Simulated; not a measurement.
**Si2Bi2S: from a guess to a relaxed structure**

Where does this trial cell of Si2Bi2S go when cell and atoms are let free, and does the end survive a random kick?

Program: an electronic-structure code. Level of theory: DFT PBE, scalar-relativistic, plane waves, PAW. These are calculated values, not measurements.

## 1. The structure to begin with

Symmetry: P-3m1, No. 164, trigonal system. The conventional cell has a = 4.485 Å, b = 4.485 Å, c = 7.420 Å, α = 90.00°, β = 90.00°, γ = 120.00°. Si (site symmetry 3m) is surrounded by 4 Bi at 2.68 to 2.69 Å. Bi (site symmetry 3m) is surrounded by 4 Si at 2.68 to 2.69 Å and 3 S at 3.29 Å. S (site symmetry -3m) has 6 Bi at 3.29 Å in its first shell of neighbours.

Coordinates:

```cif
data_structure
_symmetry_space_group_name_H-M 'P 1'
_symmetry_Int_Tables_number 1
_cell_length_a 4.4848
_cell_length_b 4.4848
_cell_length_c 7.4198
_cell_angle_alpha 90.000
_cell_angle_beta 90.000
_cell_angle_gamma 120.000
_cell_volume 129.25
loop_
_atom_site_label
_atom_site_type_symbol
_atom_site_fract_x
_atom_site_fract_y
_atom_site_fract_z
_atom_site_occupancy
Si1 Si 0.66667 0.33333 0.36427 1
Si2 Si 0.33333 0.66667 0.63573 1
Bi1 Bi 0.66667 0.33333 0.72692 1
Bi2 Bi 0.33333 0.66667 0.27308 1
S1 S 0.00000 0.00000 0.00000 1
```

The cell is invented: species swapped into a database cell of LaAl2Ge2 (P-3m1, No. 164), with S on the La sites, Si on the Al sites and Bi on the Ge sites. The dimensions are guesses.

## 2. Probe: one point on a coarse mesh

File input.yaml:

```yaml
crystal:
  lattice:
    - [4.48483853, 0.0, 0.0]
    - [-2.24241926, 3.8839841, 0.0]
    - [0.0, 0.0, 7.41980556]
  atoms:
    - { symbol: Si, position: [0.66666667, 0.33333333, 0.36427167] }
    - { symbol: Si, position: [0.33333333, 0.66666667, 0.63572833] }
    - { symbol: Bi, position: [0.66666667, 0.33333333, 0.7269212] }
    - { symbol: Bi, position: [0.33333333, 0.66666667, 0.2730788] }
    - { symbol: S, position: [0.0, 0.0, 0.0] }
basis:
  ecutwfc: 420
kpoints:
  mp_grid: { grid: [6, 6, 4] }
hamiltonian:
  xc: pbe
scf:
  occupations: { method: gaussian, width: 0.1 }
  lower_state_search: "off"
output:
  forces: true
  stress: true
  eigenvalues: true
```

Run with:

```
$ dft run input.yaml --threads 1 --pin off --max-ram 2560MiB --backend cpu --events-out ev --progress --plain --runs-dir out
```

The log of the run, cut to the lines that bear on the results:

```text
[...]
SCF converged after 8 iterations
Free energy (F): -26963.516129 eV
[...]
E sigma→0 (E₀):  -26963.508106 eV
Entropy (-TS):   -0.016047 eV (-3.209 meV/atom)
Fermi energy:    7.892376 eV
[...]
--- Forces (eV/Å), atoms counted from 1 ---
  atom   1  Si     0.00000000     0.00000000    -0.28093431
  atom   2  Si    -0.00000000     0.00000000     0.28093431
  atom   3  Bi     0.00000000     0.00000000     2.41290008
  atom   4  Bi    -0.00000000    -0.00000000    -2.41290008
  atom   5  S      0.00000000     0.00000000     0.00000000
[...]
--- Stress (GPa, compression-positive) ---
        5.564176       0.000000       0.000000
        0.000000       5.564176       0.000000
        0.000000       0.000000       7.335733
  P = ⅓ Tr σ = 6.1547 GPa (61.547 kbar)
--- Band table (eV; the first three rows and the last of 24) ---
  k-point 0: bands = ["-14.7680", "-14.7634", "-14.7426", "-14.7426", "-14.7339", "-14.7339", "-14.7050", "-14.7050", "-14.6994", "-14.6994", "-5.3969", "-3.5649", "-3.0780", "2.9479", "3.4104", "5.2731", "5.2731", "6.2320", "6.5182", "6.5182", "6.6933", "7.4037", "7.4037", "9.0062", [...]
[...]
```

It took 10 s on 1 thread of Intel Xeon at 2.50GHz (Skylake/Cascade Lake), shared host; peak memory 0.42 GiB.

The probe gives pressure 6.2 GPa, largest force 2.41 eV/Å, gap on this mesh none (metal). A guess like this is first relaxed loosely on the coarse mesh.

## 3. Coarse relaxation

Edit input.yaml of step 2 so:

```diff
@@ -24 +24,6 @@
   eigenvalues: true
+relax:
+  adjacent_minimum: "off"
+  f_tol: 0.04
+  max_steps: 70
+  cell: { stress_tol: 0.4 }
```

Run with:

```
$ dft run input.yaml --threads 1 --pin off --max-ram 2560MiB --backend cpu --events-out ev --progress --plain --runs-dir out
```

The log of the run:

```text
Warning: RAYON_NUM_THREADS=1 ignored (pool sized by the plan → 1); use --threads N
Engine: dft, x86_64-unknown-linux-gnu
Pseudopotentials: kind: paw
Pseudopotential: Si, paw, valence charge 4, recommended cutoff 420 eV (normal), Si.paw
Pseudopotential: Bi, paw, valence charge 15, recommended cutoff 420 eV (normal), Bi.paw
Pseudopotential: S, paw, valence charge 6, recommended cutoff 420 eV (normal), S.paw
Functional definition: PBE
  parameter kappa = 0.804
  parameter beta = 0.06672455060314922
  exchange = pbe_x(kappa = kappa, mu = beta*pi^2/3)
  correlation = pbe_c(beta = beta)
Crystal: 5 atoms, lattice volume = 129.246 Å³
Basis set: ecut = 420 eV, 2539 PW (Γ), exchange–correlation on 60×60×100 points (8 copies of the dense FFT grid, shifted against one another)
Bands: 27, of which v1, the nominal top of the filled ones, is band 22 counted from 1 (21 counted from 0)
Symmetry: 12 space group operations
Space group: P-3m1 (ITA 164), of the structure as read, at distance tolerance 5.1e-5 Å
k-points: 24 of 144
Non-local potential: Si, projectors of the file, l = 0: 2, l = 1: 2, l = 2: 2
Non-local potential: Bi, projectors of the file, l = 0: 2, l = 1: 2, l = 2: 2, l = 3: 2
Non-local potential: S, projectors of the file, l = 0: 2, l = 1: 2, l = 2: 2
PAW form: soft (Blöchl's): semilocal exchange-correlation on the pseudo side does not see the compensation charge
PAW one-centre angular grid: Si, 110 points (default); XC on 64 Gauss nodes
PAW one-centre angular grid: Bi, 590 points (default); XC on 64 Gauss nodes
PAW one-centre angular grid: S, 110 points (default); XC on 64 Gauss nodes
Initial density: superposition of atomic densities (neutral atoms: chi_scale 0, normalization atom), corrected by the library's trained network
Initial wavefunctions: pseudopotential atomic-orbital guess
Functional: x = pbe(κ = 0.804, μ = 0.2195149727645171), c = pbe(β = 0.06672455060314922)
SCF iter   1: F=—  HF=-26963.525199 eV  |F-HF|=—  |Δ(HF+E_count)|=         —  Δρ=4.20e-3  dr2=5.93e-2  ethr=1.77e-3  ⟨swp⟩=6.8  Hψ=3211  notcnv=0
preconditioner: auto → Kerker (q_TF=auto, 2.280 Å⁻¹)  [metal: Δε(μ)=0.052 eV  Ē_g=7.534 eV  σ=0.100 eV  W_gap=0.28  n_scr=22 (ndim 8)  ℏωp=16.0 eV  f_vac=0.005  D(μ)=3.03/eV (n_scr^D=22)]
SCF iter   2: F=—  HF=-26963.517846 eV  |F-HF|=—  |Δ(HF+E_count)|=   7.35e-3  Δρ=2.12e-3  dr2=9.89e-3  ethr=1.35e-4  ⟨swp⟩=1.0  Hψ=840  notcnv=0
SCF iter   3: F=—  HF=-26963.516325 eV  |F-HF|=—  |Δ(HF+E_count)|=   1.52e-3  Δρ=7.58e-4  dr2=2.27e-3  ethr=2.25e-5  ⟨swp⟩=1.0  Hψ=657  notcnv=0
SCF iter   4: F=—  HF=-26963.516058 eV  |F-HF|=—  |Δ(HF+E_count)|=   2.68e-4  Δρ=2.28e-4  dr2=2.60e-4  ethr=5.15e-6  ⟨swp⟩=2.3  Hψ=904  notcnv=0
SCF iter   5: F=—  HF=-26963.516078 eV  |F-HF|=—  |Δ(HF+E_count)|=   2.06e-5  Δρ=1.08e-4  dr2=4.49e-5  ethr=5.92e-7  ⟨swp⟩=2.0  Hψ=846  notcnv=0
SCF iter   6: F=—  HF=-26963.516127 eV  |F-HF|=—  |Δ(HF+E_count)|=   4.85e-5  Δρ=3.06e-5  dr2=2.12e-6  ethr=1.02e-7  ⟨swp⟩=2.2  Hψ=807  notcnv=0
SCF iter   7: F=—  HF=-26963.516129 eV  |F-HF|=—  |Δ(HF+E_count)|=   2.39e-6  Δρ=7.64e-6  dr2=1.51e-7  ethr=4.83e-9  ⟨swp⟩=2.0  Hψ=934  notcnv=0
SCF iter   8: F=-26963.516129 eV  HF=-26963.516129 eV  |F-HF|=4.26e-9  |Δ(HF+E_count)|=   1.42e-7  Δρ=2.50e-6  dr2=1.52e-8  ethr=2.27e-10  ⟨swp⟩=7.0  Hψ=2996  notcnv=0
SCF 1 converged in 8 iterations: F = -26963.516129 eV  dr2 = 1.52e-8
relax step   1: F+E_penalty+E_count = -26963.51612934 eV  Δ(F+E_penalty+E_count) = +0.000e0 eV  max|allowed force component| = 2.413e0 eV/Å  Δτ_max = 0.0000 Å  P = +6.155 GPa  Ω = 129.246 Å³  (8 SCF iters, dr2 threshold 1.00e-7 eV, accepted)
Crystal: 5 atoms, lattice volume = 135.005 Å³
Basis set: ecut = 420 eV, 2671 PW (Γ), exchange–correlation on 60×60×100 points (8 copies of the dense FFT grid, shifted against one another)
Initial density: handed on by an earlier stage of this run
Initial wavefunctions: those handed on with the density
iter 1 solved again at ethr=2.01e-4 eV; its pass at ethr=3.10e-3 eV (dr2=8.83e-2 eV) is discarded
SCF iter   1: F=—  HF=-26964.291716 eV  |F-HF|=—  |Δ(HF+E_count)|=         —  Δρ=6.47e-3  dr2=8.56e-2  ethr=2.01e-4  ⟨swp⟩=1.2  Hψ=3888  notcnv=0
preconditioner: auto → LDOS  [metal: Δε(μ)=0.013 eV  Ē_g=7.326 eV  σ=0.100 eV  W_gap=0.08  n_scr=22 (ndim 8)  ℏωp=15.7 eV  f_vac=0.011  D(μ)=4.90/eV (n_scr^D=36)  β→1.0]
SCF iter   2: F=—  HF=-26964.287753 eV  |F-HF|=—  |Δ(HF+E_count)|=   3.96e-3  Δρ=3.26e-3  dr2=2.65e-2  ethr=1.94e-4  ⟨swp⟩=2.1  Hψ=1299  notcnv=0
preconditioner: auto → Kerker (q_TF=auto, 2.263 Å⁻¹)  [metal: Δε(μ)=0.033 eV  Ē_g=7.321 eV  σ=0.100 eV  W_gap=0.19  n_scr=22 (ndim 8)  ℏωp=15.7 eV  f_vac=0.009  D(μ)=5.08/eV (n_scr^D=36)  β→0.5]
SCF iter   3: F=—  HF=-26964.281298 eV  |F-HF|=—  |Δ(HF+E_count)|=   6.46e-3  Δρ=1.19e-3  dr2=3.57e-3  ethr=6.03e-5  ⟨swp⟩=2.0  Hψ=1150  notcnv=0
SCF iter   4: F=—  HF=-26964.281101 eV  |F-HF|=—  |Δ(HF+E_count)|=   1.97e-4  Δρ=4.81e-4  dr2=6.70e-4  ethr=8.11e-6  ⟨swp⟩=2.2  Hψ=947  notcnv=0
SCF iter   5: F=—  HF=-26964.281093 eV  |F-HF|=—  |Δ(HF+E_count)|=   8.07e-6  Δρ=1.95e-4  dr2=3.25e-4  ethr=1.52e-6  ⟨swp⟩=2.2  Hψ=821  notcnv=0
SCF iter   6: F=—  HF=-26964.281133 eV  |F-HF|=—  |Δ(HF+E_count)|=   4.01e-5  Δρ=7.48e-5  dr2=3.96e-5  ethr=7.39e-7  ⟨swp⟩=1.8  Hψ=702  notcnv=0
SCF iter   7: F=—  HF=-26964.281146 eV  |F-HF|=—  |Δ(HF+E_count)|=   1.25e-5  Δρ=2.30e-5  dr2=1.38e-6  ethr=8.99e-8  ⟨swp⟩=2.1  Hψ=854  notcnv=0
SCF iter   8: F=-26964.281148 eV  HF=-26964.281147 eV  |F-HF|=1.84e-7  |Δ(HF+E_count)|=   1.76e-6  Δρ=7.18e-6  dr2=9.59e-8  ethr=1.14e-9  ⟨swp⟩=7.0  Hψ=3264  notcnv=0
SCF 2 converged in 8 iterations: F = -26964.281148 eV  dr2 = 9.59e-8
relax step   2: F+E_penalty+E_count = -26964.28114762 eV  Δ(F+E_penalty+E_count) = -7.650e-1 eV  max|allowed force component| = 1.050e0 eV/Å  Δτ_max = 0.1971 Å  P = +0.608 GPa  Ω = 135.005 Å³  energy of the carried Pulay correction = -9.234e-4 eV  (8 SCF iters, dr2 threshold 5.00e-7 eV, accepted)
Crystal: 5 atoms, lattice volume = 133.192 Å³
Basis set: ecut = 420 eV, 2623 PW (Γ), exchange–correlation on 60×60×100 points (8 copies of the dense FFT grid, shifted against one another)
iter 1 solved again at ethr=2.11e-4 eV; its pass at ethr=3.10e-3 eV (dr2=9.30e-2 eV) is discarded
SCF iter   1: F=—  HF=-26964.747408 eV  |F-HF|=—  |Δ(HF+E_count)|=         —  Δρ=5.95e-3  dr2=9.79e-2  ethr=2.11e-4  ⟨swp⟩=1.2  Hψ=3832  notcnv=0
preconditioner: auto → Kerker (q_TF=auto, 2.268 Å⁻¹)  [metal: Δε(μ)=0.030 eV  Ē_g=7.294 eV  σ=0.100 eV  W_gap=0.16  n_scr=22 (ndim 8)  ℏωp=15.8 eV  f_vac=0.007  D(μ)=4.94/eV (n_scr^D=36)]
SCF iter   2: F=—  HF=-26964.743393 eV  |F-HF|=—  |Δ(HF+E_count)|=   4.01e-3  Δρ=3.80e-3  dr2=4.63e-2  ethr=2.11e-4  ⟨swp⟩=1.0  Hψ=648  notcnv=0
SCF iter   3: F=—  HF=-26964.739119 eV  |F-HF|=—  |Δ(HF+E_count)|=   4.27e-3  Δρ=6.70e-4  dr2=1.95e-3  ethr=1.05e-4  ⟨swp⟩=2.0  Hψ=743  notcnv=0
SCF iter   4: F=—  HF=-26964.739113 eV  |F-HF|=—  |Δ(HF+E_count)|=   5.41e-6  Δρ=2.84e-4  dr2=2.23e-4  ethr=4.43e-6  ⟨swp⟩=2.1  Hψ=856  notcnv=0
SCF iter   5: F=—  HF=-26964.739248 eV  |F-HF|=—  |Δ(HF+E_count)|=   1.34e-4  Δρ=1.32e-4  dr2=8.76e-5  ethr=5.08e-7  ⟨swp⟩=2.0  Hψ=929  notcnv=0
SCF iter   6: F=—  HF=-26964.739264 eV  |F-HF|=—  |Δ(HF+E_count)|=   1.65e-5  Δρ=4.20e-5  dr2=4.98e-6  ethr=1.99e-7  ⟨swp⟩=2.0  Hψ=810  notcnv=0
SCF iter   7: F=—  HF=-26964.739269 eV  |F-HF|=—  |Δ(HF+E_count)|=   4.47e-6  Δρ=1.65e-5  dr2=6.69e-7  ethr=1.13e-8  ⟨swp⟩=2.0  Hψ=917  notcnv=0
SCF iter   8: F=-26964.739269 eV  HF=-26964.739269 eV  |F-HF|=5.96e-8  |Δ(HF+E_count)|=   7.54e-7  Δρ=5.71e-6  dr2=9.90e-8  ethr=1.14e-9  ⟨swp⟩=6.8  Hψ=2975  notcnv=0
SCF 3 converged in 8 iterations: F = -26964.739269 eV  dr2 = 9.90e-8
relax step   3: F+E_penalty+E_count = -26964.73926946 eV  Δ(F+E_penalty+E_count) = -4.581e-1 eV  max|allowed force component| = 6.236e-1 eV/Å  Δτ_max = 0.1975 Å  P = -1.014 GPa  Ω = 133.192 Å³  energy of the carried Pulay correction = -6.370e-4 eV  (8 SCF iters, dr2 threshold 5.00e-7 eV, accepted)
[... from here on, the SCF cycles and remarks between the steps are left out ...]
relax step   4: F+E_penalty+E_count = -26965.00592809 eV  Δ(F+E_penalty+E_count) = -2.667e-1 eV  max|allowed force component| = 9.359e-1 eV/Å  Δτ_max = 0.1941 Å  P = -1.749 GPa  Ω = 130.207 Å³  energy of the carried Pulay correction = -1.570e-4 eV  (8 SCF iters, dr2 threshold 5.00e-7 eV, accepted)
relax step   5: F+E_penalty+E_count = -26965.25687466 eV  Δ(F+E_penalty+E_count) = -2.509e-1 eV  max|allowed force component| = 8.012e-1 eV/Å  Δτ_max = 0.1910 Å  P = -1.620 GPa  Ω = 127.831 Å³  energy of the carried Pulay correction = +2.331e-4 eV  (8 SCF iters, dr2 threshold 5.00e-7 eV, accepted)
relax step   6: F+E_penalty+E_count = -26965.51100268 eV  Δ(F+E_penalty+E_count) = -2.541e-1 eV  max|allowed force component| = 4.794e-1 eV/Å  Δτ_max = 0.0902 Å  P = -1.038 GPa  Ω = 124.121 Å³  energy of the carried Pulay correction = +8.570e-4 eV  (6 SCF iters, dr2 threshold 5.00e-7 eV, accepted)
relax step   7: F+E_penalty+E_count = -26965.72079023 eV  Δ(F+E_penalty+E_count) = -2.098e-1 eV  max|allowed force component| = 7.500e-1 eV/Å  Δτ_max = 0.0569 Å  P = +1.233 GPa  Ω = 117.169 Å³  energy of the carried Pulay correction = +2.076e-3 eV  (7 SCF iters, dr2 threshold 5.00e-7 eV, accepted)
relax step   8: F+E_penalty+E_count = -26965.82095004 eV  Δ(F+E_penalty+E_count) = -1.002e-1 eV  max|allowed force component| = 4.434e-1 eV/Å  Δτ_max = 0.0527 Å  P = +1.586 GPa  Ω = 114.423 Å³  energy of the carried Pulay correction = +2.577e-3 eV  (6 SCF iters, dr2 threshold 5.00e-7 eV, accepted)
relax step   9: F+E_penalty+E_count = -26965.74700758 eV  Δ(F+E_penalty+E_count) = +7.394e-2 eV  max|allowed force component| = 7.329e-1 eV/Å  Δτ_max = 0.0876 Å  P = -0.847 GPa  Ω = 117.956 Å³  energy of the carried Pulay correction = +1.935e-3 eV  (6 SCF iters, dr2 threshold 5.00e-7 eV, rejected (line search))
relax step  10: F+E_penalty+E_count = -26965.85730511 eV  Δ(F+E_penalty+E_count) = -3.636e-2 eV  max|allowed force component| = 1.705e-2 eV/Å  Δτ_max = 0.0350 Å  P = -0.212 GPa  Ω = 117.206 Å³  energy of the carried Pulay correction = +2.070e-3 eV  (8 SCF iters, accepted)
relax step  11: F+E_penalty+E_count = -26965.92145246 eV  Δ(F+E_penalty+E_count) = -6.415e-2 eV  max|allowed force component| = 2.148e-2 eV/Å  Δτ_max = 0.0000 Å  P = +0.544 GPa  Ω = 117.206 Å³  stress off target by 2.14e0 GPa  SCF on the basis re-selected at this cell (its energy is not comparable with the rows above)  (6 SCF iters)
relax step  12: F+E_penalty+E_count = -26965.93671344 eV  Δ(F+E_penalty+E_count) = -1.526e-2 eV  max|allowed force component| = 9.576e-2 eV/Å  Δτ_max = 0.0067 Å  P = +0.072 GPa  Ω = 117.579 Å³  energy of the carried Pulay correction = -8.835e-5 eV  (6 SCF iters, dr2 threshold 5.00e-7 eV, accepted)
relax step  13: F+E_penalty+E_count = -26965.93784460 eV  Δ(F+E_penalty+E_count) = -1.131e-3 eV  max|allowed force component| = 8.723e-3 eV/Å  Δτ_max = 0.0097 Å  P = -0.014 GPa  Ω = 117.907 Å³  energy of the carried Pulay correction = -1.458e-4 eV  (5 SCF iters, dr2 threshold 5.00e-7 eV, accepted)
iter 1 solved again at ethr=1.96e-7 eV; its pass at ethr=3.10e-3 eV (dr2=8.61e-5 eV) is discarded
SCF iter   1: F=—  HF=-26965.937898 eV  |F-HF|=—  |Δ(HF+E_count)|=         —  Δρ=1.16e-4  dr2=5.06e-7  ethr=1.96e-7  ⟨swp⟩=3.6  Hψ=4986  notcnv=0
preconditioner: auto → Kerker (q_TF=auto, 2.315 Å⁻¹)  [metal: Δε(μ)=0.120 eV  Ē_g=7.712 eV  σ=0.100 eV  W_gap=0.50  n_scr=24 (ndim 8)  ℏωp=16.8 eV  f_vac=0.000  D(μ)=0.98/eV (n_scr^D=2)]
SCF iter   2: F=—  HF=-26965.937979 eV  |F-HF|=—  |Δ(HF+E_count)|=   8.12e-5  Δρ=5.88e-5  dr2=1.55e-7  ethr=1.15e-9  ⟨swp⟩=2.1  Hψ=1035  notcnv=0
SCF iter   3: F=—  HF=-26965.938016 eV  |F-HF|=—  |Δ(HF+E_count)|=   3.72e-5  Δρ=1.96e-6  dr2=1.18e-8  ethr=3.52e-10  ⟨swp⟩=2.6  Hψ=994  notcnv=0
SCF iter   4: F=—  HF=-26965.938016 eV  |F-HF|=—  |Δ(HF+E_count)|=   4.52e-9  Δρ=8.94e-7  dr2=3.54e-9  ethr=7.27e-12  ⟨swp⟩=6.5  Hψ=2916  notcnv=0
SCF iter   5: F=-26965.938016 eV  HF=-26965.938016 eV  |F-HF|=2.62e-10  |Δ(HF+E_count)|=   2.56e-9  Δρ=2.30e-7  dr2=3.85e-10  ethr=7.27e-12  ⟨swp⟩=4.2  Hψ=2047  notcnv=0
SCF 14 converged in 5 iterations: F = -26965.938016 eV  dr2 = 3.85e-10
relax step  14: F+E_penalty+E_count = -26965.93801627 eV  Δ(F+E_penalty+E_count) = -1.717e-4 eV  max|allowed force component| = 8.677e-3 eV/Å  Δτ_max = 0.0000 Å  P = -0.014 GPa  Ω = 117.907 Å³  stress off target by 2.02e-2 GPa  SCF on the basis re-selected at this cell (its energy is not comparable with the rows above)  (5 SCF iters)
basis re-selected at this cell: Δ(F+E_penalty+E_count) = -1.717e-4 eV, ΔP = +0.000 GPa vs the last step (what re-selecting the basis moved, of the pressure what is left beyond the Pulay correction that the steps carried, after the strain that the cell walked since its last selection, with what the two solves' SCF thresholds leave and, on support functions, any second-order correction that the steps lacked; it is no measure of the basis error at this ecutwfc). This SCF's stress stands 2.02e-2 GPa from its target on what of the cell is left free (relax.cell.stress_tol is 4.00e-1 GPa) and its largest allowed force component is 8.68e-3 eV/Å (relax.f_tol is 4.00e-2 eV/Å): within both
SCF converged after 5 iterations
Free energy (F): -26965.938016 eV
Harris-Foulkes:  -26965.938016 eV  (|F-HF|=2.62e-10)
Internal energy: -26965.933129 eV  (E = F + TS)
E sigma→0 (E₀):  -26965.935573 eV
Entropy (-TS):   -0.004887 eV (-0.977 meV/atom)
Fermi energy:    9.836372 eV
--- Per-component energies (eV) ---
  E_band       = -177.046371
  E_kinetic    = 787.346969
  E_local      = -3417.556925  (includes V_loc(G=0)·N_el)
  E_nonlocal   = 1202.549312
  E_hartree    = 1150.525403
  E_xc         = -509.994919
  E_vxc        = -469.119931  (∫ρ·V_xc dr)
  E_paw        = -22951.045996  (= ΣΔE_a)
  E_vpaw       = -581.315393  (= ΣTr[D̂ρ^β])
  E_aug_tail   = -0.000850  (compensation charges beyond the density's cutoff)
  E_ewald      = -3227.756124
  E_smearing   = -0.004887  (= −TS)
  E_closure    = -0.000000  (closes the sum)
  Σ components = -26965.938016   (vs F -26965.938016, Δ=0.00e0)
--- Forces (eV/Å), atoms counted from 1 ---
  atom   1  Si     0.00000000     0.00000000    -0.00867734
  atom   2  Si    -0.00000000     0.00000000     0.00867734
  atom   3  Bi     0.00000000     0.00000000     0.00155611
  atom   4  Bi    -0.00000000    -0.00000000    -0.00155611
  atom   5  S      0.00000000    -0.00000000     0.00000000
  max |Σ_I F_I| component: 2.78e-17 eV/Å
--- Stress (GPa, compression-positive) ---
       -0.020176      -0.000000      -0.000000
       -0.000000      -0.020176       0.000000
       -0.000000      -0.000000      -0.000784
  P = ⅓ Tr σ = -0.0137 GPa (-0.137 kbar)
--- Band table (eV; the first three rows and the last of 24) ---
  k-point 0: bands = ["-13.5525", "-13.5473", "-13.5169", "-13.5169", "-13.5160", "-13.5160", "-13.5000", "-13.5000", "-13.4983", "-13.4983", "-4.6971", "-2.6499", "-2.3023", "0.6075", "4.0861", "7.8929", "7.8929", "8.5093", "9.0089", "9.0089", "9.1981", "11.3908", "12.2085", "12.2085", "12.3365", "12.3365", "12.6628"]
  k-point 1: bands = ["-13.5521", "-13.5477", "-13.5169", "-13.5169", "-13.5160", "-13.5160", "-13.4999", "-13.4999", "-13.4983", "-13.4983", "-4.6717", "-3.0318", "-1.7018", "0.1582", "4.6407", "7.4531", "7.8855", "7.8855", "9.0372", "9.0372", "10.0661", "11.2770", "11.7964", "11.7964", "12.6375", "12.6375", "12.8458"]
  k-point 2: bands = ["-13.5515", "-13.5482", "-13.5169", "-13.5169", "-13.5160", "-13.5160", "-13.4999", "-13.4999", "-13.4984", "-13.4984", "-4.6439", "-3.2260", "-1.0105", "-0.5353", "5.5026", "6.4252", "7.8783", "7.8783", "9.0662", "9.0662", "10.8404", "10.8868", "11.6100", "11.6100", "12.6429", "12.6429", "12.9539"]
  k-point 23: bands = ["-13.5310", "-13.5235", "-13.5235", "-13.5206", "-13.5098", "-13.5098", "-13.4844", "-13.4832", "-13.4825", "-13.4825", "-2.8385", "-0.9542", "-0.9542", "1.8769", "1.8769", "4.4393", "5.6124", "5.6124", "5.8517", "6.1873", "6.1873", "7.4677", "11.1959", "11.2984", "11.2984", "12.0490", "12.0490"]
--- Relaxed structure (12 steps of the walk, 11 accepted, 2 SCFs on fresh bases) ---
  F+E_penalty+E_count = -26965.93801627 eV   max|allowed force component| = 8.677e-3 eV/Å   (the final SCF, on the basis selected at the relaxed cell)
  cell:  # Å, volume = 117.9072 Å³
    - [3.7853939392245075, -2.4365405897882263e-9, 1.0339088919279752e-17]
    - [-1.8926969675021474, 3.2782473159183407, 1.033908894233318e-17]
    - [1.71051931991825e-17, 2.962706369426571e-17, 9.501399825329429]
  atoms:
    - { symbol: Si, position: [0.6666666666666667, 0.3333333333333333, 0.44410879233943396] }
    - { symbol: Si, position: [0.3333333333333333, 0.6666666666666667, 0.555891207660566] }
    - { symbol: Bi, position: [0.6666666666666667, 0.3333333333333333, 0.788173516888575] }
    - { symbol: Bi, position: [0.3333333333333333, 0.6666666666666667, 0.21182648311142516] }
    - { symbol: S, position: [-1.4409370253323994e-34, -4.8429435615179495e-34, 1.4836824602749686e-67] }
```

Run time: 2.8 min. Hardware: 1 thread of Intel Xeon at 2.50GHz (Skylake/Cascade Lake), shared host; peak memory 0.44 GiB.

Relaxation path:

```csv
step,energy from step 1 (eV/cell),largest force component (eV/Å),pressure (GPa),volume (Å³)
1,0.0000,2.4129,6.15,129.25
2,-0.7650,1.0498,0.61,135.01
3,-1.2231,0.6236,-1.01,133.19
4,-1.4898,0.9359,-1.75,130.21
5,-1.7407,0.8012,-1.62,127.83
6,-1.9949,0.4794,-1.04,124.12
7,-2.2047,0.7500,1.23,117.17
8,-2.3048,0.4434,1.59,114.42
9,-2.2309,0.7329,-0.85,117.96
10,-2.3412,0.0170,-0.21,117.21
11,-2.4053,0.0215,0.54,117.21
12,-2.4206,0.0958,0.07,117.58
13,-2.4217,0.0087,-0.01,117.91
14,-2.4219,0.0087,-0.01,117.91
```

Step 1 is the start. Steps 11, 14 each repeat the geometry before them on a plane-wave basis chosen anew, so the energy can jump there without any move. Step 9 was tried and not accepted.

|  | before | after | change |
| --- | --- | --- | --- |
| a (Å) | 4.485 | 3.785 | -15.6 % |
| b (Å) | 4.485 | 3.785 | -15.6 % |
| c (Å) | 7.420 | 9.501 | +28.1 % |
| volume (Å³/atom) | 25.85 | 23.58 | -8.8 % |
| shortest distance (Å) | 2.676 | 2.430 | -9.2 % |
| space group (0.01 Å) | P-3m1 | P-3m1 | same |

The run keeps the 12 symmetry operations of the start, so it could not have lowered the symmetry.

[end of part 1 of 4]
